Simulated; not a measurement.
Here is a calculation.

input.yaml

```yaml
crystal:
  lattice:
    - [3.867014, 0.0, 0.0]
    - [0.0, 3.867014, 0.0]
    - [0.0, 0.0, 3.867014]
  atoms:
    - { symbol: K, position: [0.0, 0.0, 0.0] }
    - { symbol: Al, position: [0.5, 0.5, 0.5] }
    - { symbol: O, position: [0.0, 0.5, 0.5] }
    - { symbol: O, position: [0.5, 0.0, 0.5] }
    - { symbol: O, position: [0.5, 0.5, 0.0] }
hamiltonian:
  xc: r2scan
  pseudopotentials: { kind: paw }
kpoints:
  mp_grid: { grid: [7, 7, 7] }
scf:
  occupations: { method: fermi_dirac, width: 0.05 }
  n_extra_bands: 12
output:
  forces: true
  stress: true
  eigenvalues: true
  dos: { projected: true, de: 0.05, nscf_kmesh: { grid: [11, 11, 11] } }
```

Potentials or basis: built-in PAW.

Run with:

```sh
$ dft run input.yaml --threads 2 --pin off --max-ram 5632MiB --backend cpu --events-out ev --progress --plain --runs-dir out
```

(1) Estimate the density of states at the Fermi level.

(2) Predict the band gap on the k mesh.

(3) What does it give for the pressure?

Answers

(1) 7.06 states/eV per cell.

(2) none (metal or under the smearing width).

(3) -5.7 GPa.

Caveat: the PAW data sets come from PBE, with cores solved anew for the run's functional, which leaves a small shift of forces and pressure.

Run time: the run behind this (5 atoms in its input) needed 12 s (wall time) on 2 threads of Intel Xeon at 2.5 GHz (Skylake/Cascade Lake), with a peak memory of 0.47 GiB. The host was shared with other jobs. The program was a development build.
